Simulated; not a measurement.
# NaB2: from a guess to a relaxed structure

Aim: relax a trial structure of NaB2 and see where it ends.

Method: DFT PBE, scalar-relativistic, plane waves, PAW.

### 1 The system as given

The structure is hexagonal, space group P6_3/mmc (No. 194). The conventional cell has a = 3.701 Å, b = 3.701 Å, c = 9.421 Å, α = 90.00°, β = 90.00°, γ = 120.00°. Around Na (site symmetry -3m) lie 6 B at 2.42 Å. B (site symmetry 3m) is surrounded by 3 Na at 2.42 Å and 1 B at 2.45 Å.

Coordinates:

```cif
data_structure
_symmetry_space_group_name_H-M 'P6_3/mmc'
_symmetry_Int_Tables_number 194
_cell_length_a 3.7012
_cell_length_b 3.7012
_cell_length_c 9.4210
_cell_angle_alpha 90.000
_cell_angle_beta 90.000
_cell_angle_gamma 120.000
_cell_volume 111.77
loop_
_atom_site_label
_atom_site_type_symbol
_atom_site_symmetry_multiplicity
_atom_site_Wyckoff_symbol
_atom_site_fract_x
_atom_site_fract_y
_atom_site_fract_z
_atom_site_occupancy
Na1 Na 2 a 0.00000 0.00000 0.50000 1
B1 B 4 f 0.66667 0.33333 0.37980 1
```

The cell is invented: 4-, 6-connected net, elements by coordination (P6_3/mmc, No. 194). The dimensions are guesses.

### 2 A first look at the guess

Input file input.yaml:

```yaml
crystal:
  lattice:
    - [3.70120936, 0.0, 0.0]
    - [-1.85060468, 3.20534133, 0.0]
    - [0.0, 0.0, 9.42095879]
  atoms:
    - { symbol: Na, position: [0.0, 0.0, 0.5] }
    - { symbol: Na, position: [0.0, 0.0, 0.0] }
    - { symbol: B, position: [0.66666667, 0.33333333, 0.37979528] }
    - { symbol: B, position: [0.33333333, 0.66666667, 0.62020472] }
    - { symbol: B, position: [0.33333333, 0.66666667, 0.87979528] }
    - { symbol: B, position: [0.66666667, 0.33333333, 0.12020472] }
basis:
  ecutwfc: 420
kpoints:
  mp_grid: { grid: [6, 6, 2] }
hamiltonian:
  xc: pbe
scf:
  occupations: { method: gaussian, width: 0.1 }
  lower_state_search: "off"
output:
  forces: true
  stress: true
  eigenvalues: true
```

Run with:

```console
$ dft run input.yaml --threads 1 --pin off --max-ram 2048MiB --backend cpu --events-out ev --progress --plain --runs-dir out
```

What it wrote (excerpt; [...] marks lines left out):

```text
Warning: RAYON_NUM_THREADS=1 ignored (pool sized by the plan → 1); use --threads N
[...]
Pseudopotentials: kind: paw
Pseudopotential: Na, paw, valence charge 9, recommended cutoff 420 eV (normal), Na.paw
Pseudopotential: B, paw, valence charge 3, recommended cutoff 420 eV (normal), B.paw
Functional definition: PBE
[...]
Crystal: 6 atoms, lattice volume = 111.767 Å³
Basis set: ecut = 420 eV, 2203 PW (Γ), exchange–correlation on 50×50×128 points (8 copies of the dense FFT grid, shifted against one another)
Bands: 21, of which v1, the nominal top of the filled ones, is band 15 counted from 1 (14 counted from 0)
Symmetry: 24 space group operations
Space group: P63/mmc (ITA 194), of the structure as read, at distance tolerance 4.8e-5 Å
[...]
SCF converged after 8 iterations
Free energy (F): -3579.955697 eV
[...]
E sigma→0 (E₀):  -3579.939131 eV
Entropy (-TS):   -0.033133 eV (-5.522 meV/atom)
Fermi energy:    2.370593 eV
[...]
--- Forces (eV/Å), atoms counted from 1 ---
  atom   1  Na     0.00000000     0.00000000     0.00000000
  atom   2  Na     0.00000000     0.00000000    -0.00000000
  atom   3  B     -0.00000000     0.00000000    -2.12102094
  atom   4  B     -0.00000000    -0.00000000     2.12102094
  atom   5  B      0.00000000    -0.00000000    -2.12102094
  atom   6  B      0.00000000     0.00000000     2.12102094
[...]
--- Stress (GPa, compression-positive) ---
        7.222855       0.000000       0.000000
        0.000000       7.222855       0.000000
        0.000000       0.000000     -11.992149
  P = ⅓ Tr σ = 0.8179 GPa (8.179 kbar)
--- Band table (eV; the first three rows and the last of 14) ---
[... band rows left out ...]
[...]
```

Run time: 2.1 s. Hardware: 1 thread of Intel Xeon Platinum 8375C at 2.90GHz (Ice Lake), shared host; peak memory 0.38 GiB.

The probe gives pressure 0.8 GPa, largest force 2.12 eV/Å, gap on this mesh none (metal). A cheap, loose relaxation comes first.

(Continued in part 2 of 3.)
